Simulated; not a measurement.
# Sr3Ag: single points about a listed cell

A set of self-consistent runs on Sr3Ag under random distortions, further strains and shifts, swapped elements, distortions that keep the symmetry, to map its energy surface near the listed cell.

Computed with an electronic-structure code (DFT PBEsol, scalar-relativistic, plane waves, PAW, unless a step's input says otherwise).

## 1. The structure to begin with

It takes space group Pm-3m (No. 221, cubic). The conventional cell has a = 5.491 Å, b = 5.491 Å, c = 5.491 Å, α = 90.00°, β = 90.00°, γ = 90.00°. Sr (site symmetry 4/mmm) is surrounded by 8 Sr at 3.88 Å and 4 Ag at 3.88 Å. Ag (site symmetry m-3m) is surrounded by 12 Sr at 3.88 Å.

Structure file:

```cif
data_structure
_symmetry_space_group_name_H-M 'P 1'
_symmetry_Int_Tables_number 1
_cell_length_a 5.4909
_cell_length_b 5.4909
_cell_length_c 5.4909
_cell_angle_alpha 90.000
_cell_angle_beta 90.000
_cell_angle_gamma 90.000
_cell_volume 165.55
loop_
_atom_site_label
_atom_site_type_symbol
_atom_site_fract_x
_atom_site_fract_y
_atom_site_fract_z
_atom_site_occupancy
Sr1 Sr 0.00000 0.50000 0.50000 1
Sr2 Sr 0.50000 0.00000 0.50000 1
Sr3 Sr 0.50000 0.50000 0.00000 1
Ag1 Ag 0.00000 0.00000 0.00000 1
```

The structure comes from the Materials Project (structure only).

## 2. One element swapped, cell strained: Sr → Be, first probe

What differs from the listed cell: Be takes all sites of Sr, and lengths are scaled by 0.756 as a first guess of the size; strain xx, yy, zz, yz, xz, xy = -3.1, -3.1, -3.1, +0.0, +0.0, +0.0 %.

File input.yaml:

```yaml
crystal:
  lattice:
    - [4.0205061078, 0.0, 0.0]
    - [0.0, 4.0205061078, 0.0]
    - [0.0, 0.0, 4.0205061078]
  atoms:
    - { symbol: Be, position: [0.0, 0.5, 0.5] }
    - { symbol: Be, position: [0.5, 0.0, 0.5] }
    - { symbol: Be, position: [0.5, 0.5, 0.0] }
    - { symbol: Ag, position: [0.0, 0.0, 0.0] }
basis:
  ecutwfc: 420
kpoints:
  mp_grid: { grid: [4, 4, 4] }
hamiltonian:
  xc: pbesol
scf:
  occupations: { method: gaussian, width: 0.1 }
output:
  forces: true
  stress: true
  eigenvalues: true
```

Run with:

```
$ dft run input.yaml --threads 1 --pin off --max-ram 1331MiB --backend cpu --events-out ev --progress --plain --runs-dir out
```

The program printed:

```text
[... 31 lines left out ...]
SCF 1 converged in 6 iterations: F = -7790.157361 eV  dr2 = 7.85e-9
SCF converged after 6 iterations
Free energy (F): -7790.157361 eV
Harris-Foulkes:  -7790.157361 eV  (|F-HF|=1.99e-9)
Internal energy: -7790.149469 eV  (E = F + TS)
E sigma→0 (E₀):  -7790.153415 eV
Entropy (-TS):   -0.007892 eV (-1.973 meV/atom)
Fermi energy:    6.313016 eV
--- Per-component energies (eV) ---
  E_band       = -423.359810
  E_kinetic    = 565.627007
  E_local      = -3722.538832  (includes V_loc(G=0)·N_el)
  E_nonlocal   = 92.447791
  E_hartree    = 1668.866121
  E_xc         = -233.074816
  E_vxc        = -284.588125  (∫ρ·V_xc dr)
  E_paw        = -4003.751913  (= ΣΔE_a)
  E_vpaw       = -412.039860  (= ΣTr[D̂ρ^β])
  E_aug_tail   = 0.000293  (compensation charges beyond the density's cutoff)
  E_ewald      = -2158.076453
  E_core_change = 0.351333  (= ΣΔE_core)
  E_smearing   = -0.007892  (= −TS)
  E_closure    = -0.000000  (closes the sum)
  Σ components = -7790.157361   (vs F -7790.157361, Δ=0.00e0)
--- Forces (eV/Å), atoms counted from 1 ---
  atom   1  Be     0.00000000    -0.00000000    -0.00000000
  atom   2  Be    -0.00000000    -0.00000000     0.00000000
  atom   3  Be     0.00000000    -0.00000000    -0.00000000
  atom   4  Ag     0.00000000    -0.00000000     0.00000000
  max |Σ_I F_I| component: 1.05e-30 eV/Å
--- Stress (GPa, compression-positive) ---
      -23.521183       0.000000       0.000000
        0.000000     -23.521183       0.000000
        0.000000       0.000000     -23.521183
  P = ⅓ Tr σ = -23.5212 GPa (-235.212 kbar)
--- Band table (eV; the first three rows and the last of 10) ---
  k-point 0: bands = ["-85.6825", "-49.1562", "-49.1562", "-49.1562", "-1.1356", "1.5923", "1.5923", "2.0666", "2.0666", "2.0666", "6.0154", "6.0154", "6.0154", "9.6576", "9.7045", "9.7045", "12.2062"]
  k-point 1: bands = ["-85.6825", "-49.1566", "-49.1561", "-49.1561", "-0.6120", "1.6076", "1.6310", "1.8930", "1.8930", "2.0759", "3.9376", "6.7729", "6.7729", "9.8697", "9.8843", "11.1385", "11.1385"]
  k-point 2: bands = ["-85.6825", "-49.1571", "-49.1561", "-49.1561", "0.5968", "1.0473", "1.6230", "1.7430", "1.7430", "2.0852", "2.5394", "8.6067", "8.6067", "8.7476", "8.7476", "10.2075", "10.2815"]
  k-point 9: bands = ["-85.6824", "-49.1570", "-49.1570", "-49.1570", "1.3899", "1.3899", "1.3899", "2.2944", "2.2944", "4.1635", "4.6493", "4.6493", "4.6493", "6.9576", "7.0050", "7.0050", "7.0050"]
```

Run time: 0.61 s. Hardware: 1 thread of an x86-64 CPU, shared host; peak memory 0.31 GiB.

## 3. Substitution of an element, cell strained: Sr → Be

input.yaml, as its differences from that of step 2:

```diff
@@ -13,3 +13,3 @@
 kpoints:
-  mp_grid: { grid: [4, 4, 4] }
+  mp_grid: { grid: [10, 10, 10] }
 hamiltonian:
@@ -22 +22,2 @@
   eigenvalues: true
+  populations: true
```

Run with:

```
$ dft run input.yaml --threads 1 --pin off --max-ram 1331MiB --backend cpu --events-out ev --progress --plain --runs-dir out
```

The program printed:

```text
Warning: RAYON_NUM_THREADS=1 ignored (pool sized by the plan → 1); use --threads N
Engine: dft, x86_64-unknown-linux-gnu
Pseudopotentials: kind: paw
Pseudopotential: Be, paw, valence charge 2, recommended cutoff 420 eV (normal), Be.paw
Pseudopotential: Ag, paw, valence charge 19, recommended cutoff 420 eV (normal), Ag.paw
Functional definition: PBEsol
  exchange = pbesol_x
  correlation = pbesol_c
Crystal: 4 atoms, lattice volume = 64.989 Å³
Basis set: ecut = 420 eV, 1309 PW (Γ), exchange–correlation on 54×54×54 points (8 copies of the dense FFT grid, shifted against one another)
Bands: 17, of which v1, the nominal top of the filled ones, is band 13 counted from 1 (12 counted from 0)
Symmetry: 48 space group operations
Space group: Pm-3m (ITA 221), of the structure as read, at distance tolerance 4.0e-5 Å
k-points: 56 of 1000
Non-local potential: Be, projectors of the file, l = 0: 2, l = 1: 2, l = 2: 1
Non-local potential: Ag, projectors of the file, l = 0: 3, l = 1: 2, l = 2: 2, l = 3: 1
PAW form: soft (Blöchl's): semilocal exchange-correlation on the pseudo side does not see the compensation charge
PAW frozen core: Be, regenerated for the run's functional, and the local potential with it (the file was generated under x = pbe(κ = 0.804, μ = 0.2195149727645171), c = pbe(β = 0.06672455060314922))
PAW frozen core: Ag, regenerated for the run's functional, and the local potential with it (the file was generated under x = pbe(κ = 0.804, μ = 0.2195149727645171), c = pbe(β = 0.06672455060314922))
PAW one-centre angular grid: Be, 110 points (default); XC on 64 Gauss nodes
PAW one-centre angular grid: Ag, 590 points (default); XC on 64 Gauss nodes
Initial density: superposition of atomic densities (neutral atoms: chi_scale 0, normalization atom), corrected by the library's trained network
Initial wavefunctions: pseudopotential atomic-orbital guess
Functional: x = pbesol(κ = 0.804, μ = 0.12345679012345678), c = pbesol(β = 0.046)
SCF iter   1: F=—  HF=-7790.164414 eV  |F-HF|=—  |Δ(HF+E_count)|=         —  Δρ=6.98e-3  dr2=3.40e-2  ethr=1.77e-3  ⟨swp⟩=5.1  Hψ=4433  notcnv=0
preconditioner: auto → Resta (q_TF=auto, 2.327 Å⁻¹)  ε∞=8.3  [insulator: Δε(μ)=0.121 eV  Ē_g=7.030 eV  σ=0.100 eV  W_gap=0.53  n_scr=18 (ndim 8)  ℏωp=19.0 eV  f_vac=0.000  D(μ)=1.12/eV (n_scr^D=6)  ε∞_Penn≈8.3]
SCF iter   2: F=—  HF=-7790.157137 eV  |F-HF|=—  |Δ(HF+E_count)|=   7.28e-3  Δρ=1.94e-3  dr2=1.42e-3  ethr=1.36e-4  ⟨swp⟩=2.3  Hψ=1914  notcnv=0
SCF iter   3: F=—  HF=-7790.156882 eV  |F-HF|=—  |Δ(HF+E_count)|=   2.55e-4  Δρ=9.60e-4  dr2=3.90e-4  ethr=5.69e-6  ⟨swp⟩=2.9  Hψ=1619  notcnv=0
SCF iter   4: F=—  HF=-7790.156828 eV  |F-HF|=—  |Δ(HF+E_count)|=   5.42e-5  Δρ=1.09e-4  dr2=1.01e-5  ethr=1.56e-6  ⟨swp⟩=1.0  Hψ=950  notcnv=0
SCF iter   5: F=—  HF=-7790.156736 eV  |F-HF|=—  |Δ(HF+E_count)|=   9.15e-5  Δρ=1.74e-5  dr2=2.18e-7  ethr=4.06e-8  ⟨swp⟩=2.1  Hψ=1169  notcnv=0
SCF iter   6: F=-7790.156736 eV  HF=-7790.156736 eV  |F-HF|=2.71e-9  |Δ(HF+E_count)|=   3.83e-8  Δρ=2.60e-6  dr2=6.79e-9  ethr=4.00e-10  ⟨swp⟩=4.9  Hψ=3305  notcnv=0
SCF 1 converged in 6 iterations: F = -7790.156736 eV  dr2 = 6.79e-9
SCF converged after 6 iterations
Free energy (F): -7790.156736 eV
Harris-Foulkes:  -7790.156736 eV  (|F-HF|=2.71e-9)
Internal energy: -7790.151138 eV  (E = F + TS)
E sigma→0 (E₀):  -7790.153937 eV
Entropy (-TS):   -0.005598 eV (-1.400 meV/atom)
Fermi energy:    6.610812 eV
--- Per-component energies (eV) ---
  E_band       = -423.972177
  E_kinetic    = 565.704350
  E_local      = -3721.928299  (includes V_loc(G=0)·N_el)
  E_nonlocal   = 92.344663
  E_hartree    = 1668.230155
  E_xc         = -233.088227
  E_vxc        = -284.604079  (∫ρ·V_xc dr)
  E_paw        = -4003.688953  (= ΣΔE_a)
  E_vpaw       = -411.952454  (= ΣTr[D̂ρ^β])
  E_aug_tail   = 0.000293  (compensation charges beyond the density's cutoff)
  E_ewald      = -2158.076453
  E_core_change = 0.351333  (= ΣΔE_core)
  E_smearing   = -0.005598  (= −TS)
  E_closure    = -0.000000  (closes the sum)
  Σ components = -7790.156736   (vs F -7790.156736, Δ=0.00e0)
--- Forces (eV/Å), atoms counted from 1 ---
  atom   1  Be     0.00000000     0.00000000     0.00000000
  atom   2  Be     0.00000000    -0.00000000    -0.00000000
  atom   3  Be     0.00000000     0.00000000     0.00000000
  atom   4  Ag     0.00000000    -0.00000000    -0.00000000
  max |Σ_I F_I| component: 1.73e-30 eV/Å
--- Stress (GPa, compression-positive) ---
      -23.639170      -0.000000       0.000000
       -0.000000     -23.639170       0.000000
        0.000000       0.000000     -23.639170
  P = ⅓ Tr σ = -23.6392 GPa (-236.392 kbar)
--- Band table (eV; the first three rows and the last of 56) ---
  k-point 0: bands = ["-85.7233", "-49.1955", "-49.1955", "-49.1955", "-1.1343", "1.5607", "1.5607", "2.0357", "2.0357", "2.0357", "6.0202", "6.0202", "6.0202", "9.6587", "9.7046", "9.7046", "12.2128"]
  k-point 1: bands = ["-85.7233", "-49.1956", "-49.1955", "-49.1955", "-1.0492", "1.5635", "1.5738", "2.0007", "2.0007", "2.0375", "5.4854", "6.1485", "6.1485", "9.7116", "9.7334", "10.3612", "12.0900"]
  k-point 2: bands = ["-85.7233", "-49.1958", "-49.1955", "-49.1955", "-0.7967", "1.5711", "1.5994", "1.9141", "1.9141", "2.0421", "4.4577", "6.5155", "6.5155", "9.8038", "9.8205", "11.5683", "11.5683"]
  k-point 55: bands = ["-85.7232", "-49.1963", "-49.1963", "-49.1963", "1.3655", "1.3655", "1.3655", "2.2585", "2.2585", "4.1774", "4.6484", "4.6484", "4.6484", "6.9431", "7.0052", "7.0052", "7.0052"]
--- Löwdin populations: 4 sites ---
  site symbol       q [e]
     0     Be      1.1985
     1     Be      1.1985
     2     Be      1.1985
     3     Ag     19.1277
  spilling = 0.091071 (of n_electrons = 25.000000)
```

Wall time 2.2 s (1 thread of an x86-64 CPU, shared host); peak memory 0.36 GiB.

By site:

```tsv
atom	Löwdin electrons
Be1	1.20
Be2	1.20
Be3	1.20
Ag4	19.13
```

The Löwdin counts miss 2.28 of the 25 electrons, which the atomic orbitals do not span, so they are no charges.

## 4. Substitution of an element, cell strained: Sr → Be, first probe

Against the listed cell: Be takes all sites of Sr, and lengths are scaled by 0.756 as a first guess of the size; strain xx, yy, zz, yz, xz, xy = +1.9, +1.9, +1.9, +0.0, +0.0, +0.0 %.

input.yaml, as its differences from that of step 3:

```diff
@@ -2,5 +2,5 @@
   lattice:
-    - [4.0205061078, 0.0, 0.0]
-    - [0.0, 4.0205061078, 0.0]
-    - [0.0, 0.0, 4.0205061078]
+    - [4.2305629006, 0.0, 0.0]
+    - [0.0, 4.2305629006, 0.0]
+    - [0.0, 0.0, 4.2305629006]
   atoms:
@@ -13,3 +13,3 @@
 kpoints:
-  mp_grid: { grid: [10, 10, 10] }
+  mp_grid: { grid: [4, 4, 4] }
 hamiltonian:
@@ -22,2 +22 @@
   eigenvalues: true
-  populations: true
```

Run with:

```
$ dft run input.yaml --threads 1 --pin off --max-ram 1331MiB --backend cpu --events-out ev --progress --plain --runs-dir out
```

The program printed:

```text
[... 32 lines left out ...]
SCF 1 converged in 7 iterations: F = -7788.592084 eV  dr2 = 3.09e-9
SCF converged after 7 iterations
Free energy (F): -7788.592084 eV
Harris-Foulkes:  -7788.592084 eV  (|F-HF|=1.51e-9)
Internal energy: -7788.584851 eV  (E = F + TS)
E sigma→0 (E₀):  -7788.588467 eV
Entropy (-TS):   -0.007233 eV (-1.808 meV/atom)
Fermi energy:    5.000031 eV
--- Per-component energies (eV) ---
  E_band       = -450.322801
  E_kinetic    = 561.332433
  E_local      = -3905.135432  (includes V_loc(G=0)·N_el)
  E_nonlocal   = 93.391411
  E_hartree    = 1747.127999
  E_xc         = -230.269729
  E_vxc        = -280.907197  (∫ρ·V_xc dr)
  E_paw        = -4004.459961  (= ΣΔE_a)
  E_vpaw       = -413.257711  (= ΣTr[D̂ρ^β])
  E_aug_tail   = 0.000285  (compensation charges beyond the density's cutoff)
  E_ewald      = -2050.923190
  E_core_change = 0.351333  (= ΣΔE_core)
  E_smearing   = -0.007233  (= −TS)
  E_closure    = 0.000000  (closes the sum)
  Σ components = -7788.592084   (vs F -7788.592084, Δ=0.00e0)
--- Forces (eV/Å), atoms counted from 1 ---
  atom   1  Be     0.00000000     0.00000000     0.00000000
  atom   2  Be    -0.00000000    -0.00000000     0.00000000
  atom   3  Be    -0.00000000    -0.00000000    -0.00000000
  atom   4  Ag    -0.00000000     0.00000000     0.00000000
  max |Σ_I F_I| component: 2.34e-31 eV/Å
--- Stress (GPa, compression-positive) ---
      -22.877919       0.000000       0.000000
        0.000000     -22.877919       0.000000
        0.000000       0.000000     -22.877919
  P = ⅓ Tr σ = -22.8779 GPa (-228.779 kbar)
--- Band table (eV; the first three rows and the last of 10) ---
  k-point 0: bands = ["-86.7674", "-50.2492", "-50.2492", "-50.2492", "-1.8174", "0.6112", "0.6112", "0.9639", "0.9639", "0.9639", "4.7778", "4.7778", "4.7778", "7.5177", "7.5177", "7.8311", "10.2695"]
  k-point 1: bands = ["-86.7673", "-50.2494", "-50.2492", "-50.2492", "-1.3407", "0.6290", "0.6437", "0.8389", "0.8389", "0.9705", "2.7413", "5.4247", "5.4247", "7.6899", "7.9542", "9.2972", "9.2972"]
  k-point 2: bands = ["-86.7673", "-50.2496", "-50.2491", "-50.2491", "-0.1966", "0.1253", "0.6469", "0.7281", "0.7281", "0.9771", "1.3616", "6.9710", "6.9710", "7.2295", "7.2295", "8.0028", "8.5867"]
  k-point 9: bands = ["-86.7673", "-50.2495", "-50.2495", "-50.2495", "0.4283", "0.4283", "0.4283", "1.1357", "1.1357", "3.1277", "3.5939", "3.5939", "3.5939", "5.1402", "5.1402", "5.1402", "5.3821"]
```

It took 0.65 s on 1 thread of an x86-64 CPU, shared host; peak memory 0.32 GiB.

## 5. Substitution of an element, cell strained: Sr → Be

input.yaml, as its differences from that of step 4:

```diff
@@ -13,3 +13,3 @@
 kpoints:
-  mp_grid: { grid: [4, 4, 4] }
+  mp_grid: { grid: [10, 10, 10] }
 hamiltonian:
```

Run with:

```
$ dft run input.yaml --threads 1 --pin off --max-ram 1331MiB --backend cpu --events-out ev --progress --plain --runs-dir out
```

The program printed:

```text
Warning: RAYON_NUM_THREADS=1 ignored (pool sized by the plan → 1); use --threads N
[... 7 set-up lines as earlier in the session ...]
Crystal: 4 atoms, lattice volume = 75.717 Å³
Basis set: ecut = 420 eV, 1419 PW (Γ), exchange–correlation on 60×60×60 points (8 copies of the dense FFT grid, shifted against one another)
Bands: 17, of which v1, the nominal top of the filled ones, is band 13 counted from 1 (12 counted from 0)
[... 1 set-up line as earlier in the session ...]
Space group: Pm-3m (ITA 221), of the structure as read, at distance tolerance 4.2e-5 Å
k-points: 56 of 1000
[... 10 set-up lines as earlier in the session ...]
SCF iter   1: F=—  HF=-7788.599016 eV  |F-HF|=—  |Δ(HF+E_count)|=         —  Δρ=5.74e-3  dr2=2.60e-2  ethr=1.77e-3  ⟨swp⟩=5.8  Hψ=10099  notcnv=0  defer=2
automatic band count: the SCF goes on with 21 bands, as 17 were too few: the levels above may hold too much charge
preconditioner: auto → Kerker (q_TF=auto, 2.268 Å⁻¹)  [metal: Δε(μ)=0.014 eV  Ē_g=7.952 eV  σ=0.100 eV  W_gap=0.08  n_scr=18 (ndim 8)  ℏωp=17.6 eV  f_vac=0.000  D(μ)=1.40/eV (n_scr^D=6)]
SCF iter   2: F=—  HF=-7788.593479 eV  |F-HF|=—  |Δ(HF+E_count)|=   5.54e-3  Δρ=1.68e-3  dr2=1.71e-3  ethr=1.04e-4  ⟨swp⟩=2.3  Hψ=1996  notcnv=0  defer=4
SCF iter   3: F=—  HF=-7788.593258 eV  |F-HF|=—  |Δ(HF+E_count)|=   2.21e-4  Δρ=1.00e-3  dr2=7.68e-4  ethr=6.85e-6  ⟨swp⟩=1.0  Hψ=1037  notcnv=0  defer=4
SCF iter   4: F=—  HF=-7788.593124 eV  |F-HF|=—  |Δ(HF+E_count)|=   1.34e-4  Δρ=1.43e-4  dr2=2.32e-5  ethr=3.07e-6  ⟨swp⟩=1.4  Hψ=1063  notcnv=0  defer=4
SCF iter   5: F=—  HF=-7788.592947 eV  |F-HF|=—  |Δ(HF+E_count)|=   1.77e-4  Δρ=2.66e-5  dr2=7.94e-7  ethr=9.27e-8  ⟨swp⟩=2.2  Hψ=1425  notcnv=0  defer=4
SCF iter   6: F=-7788.592946 eV  HF=-7788.592947 eV  |F-HF|=5.79e-8  |Δ(HF+E_count)|=   7.55e-8  Δρ=6.73e-6  dr2=8.98e-8  ethr=4.00e-10  ⟨swp⟩=7.2  Hψ=4573  notcnv=0
SCF 1 converged in 6 iterations: F = -7788.592946 eV  dr2 = 8.98e-8
SCF converged after 6 iterations
Free energy (F): -7788.592946 eV
Harris-Foulkes:  -7788.592947 eV  (|F-HF|=5.79e-8)
Internal energy: -7788.585849 eV  (E = F + TS)
E sigma→0 (E₀):  -7788.589398 eV
Entropy (-TS):   -0.007097 eV (-1.774 meV/atom)
Fermi energy:    5.190107 eV
--- Per-component energies (eV) ---
  E_band       = -450.578054
  E_kinetic    = 561.405781
  E_local      = -3905.006965  (includes V_loc(G=0)·N_el)
  E_nonlocal   = 93.488831
  E_hartree    = 1746.880836
  E_xc         = -230.292642
  E_vxc        = -280.936573  (∫ρ·V_xc dr)
  E_paw        = -4004.490119  (= ΣΔE_a)
  E_vpaw       = -413.306320  (= ΣTr[D̂ρ^β])
  E_aug_tail   = 0.000285  (compensation charges beyond the density's cutoff)
  E_ewald      = -2050.923190
  E_core_change = 0.351333  (= ΣΔE_core)
  E_smearing   = -0.007097  (= −TS)
  E_closure    = 0.000000  (closes the sum)
  Σ components = -7788.592946   (vs F -7788.592946, Δ=0.00e0)
--- Forces (eV/Å), atoms counted from 1 ---
  atom   1  Be     0.00000000    -0.00000000    -0.00000000
  atom   2  Be     0.00000000    -0.00000000     0.00000000
  atom   3  Be    -0.00000000    -0.00000000    -0.00000000
  atom   4  Ag     0.00000000    -0.00000000     0.00000000
  max |Σ_I F_I| component: 2.05e-30 eV/Å
--- Stress (GPa, compression-positive) ---
      -22.673051       0.000000       0.000000
       -0.000000     -22.673051       0.000000
       -0.000000       0.000000     -22.673051
  P = ⅓ Tr σ = -22.6731 GPa (-226.731 kbar)
--- Band table (eV; the first three rows and the last of 56) ---
  k-point 0: bands = ["-86.7833", "-50.2650", "-50.2650", "-50.2650", "-1.8155", "0.5947", "0.5947", "0.9500", "0.9500", "0.9500", "4.7826", "4.7826", "4.7826", "7.5209", "7.5209", "7.8340", "10.2753", "10.2753", "10.2753", "12.1579", "12.1579"]
  k-point 1: bands = ["-86.7833", "-50.2651", "-50.2650", "-50.2650", "-1.7382", "0.5981", "0.6049", "0.9250", "0.9250", "0.9513", "4.2364", "4.8910", "4.8910", "7.5490", "7.6960", "8.3718", "10.1469", "10.1615", "10.1615", "11.9091", "11.9453"]
  k-point 2: bands = ["-86.7833", "-50.2652", "-50.2650", "-50.2650", "-1.5086", "0.6068", "0.6252", "0.8624", "0.8624", "0.9546", "3.2406", "5.2043", "5.2043", "7.6327", "7.8533", "9.6839", "9.6839", "9.7013", "9.8237", "11.3088", "11.7604"]
  k-point 55: bands = ["-86.7832", "-50.2654", "-50.2654", "-50.2654", "0.4173", "0.4173", "0.4173", "1.1177", "1.1177", "3.1422", "3.5931", "3.5931", "3.5931", "5.1446", "5.1446", "5.1446", "5.3710", "13.4369", "13.4369", "13.4369", "13.6194"]
```

It took 2.3 s on 1 thread of an x86-64 CPU, shared host; peak memory 0.39 GiB.

[end of part 1 of 2]
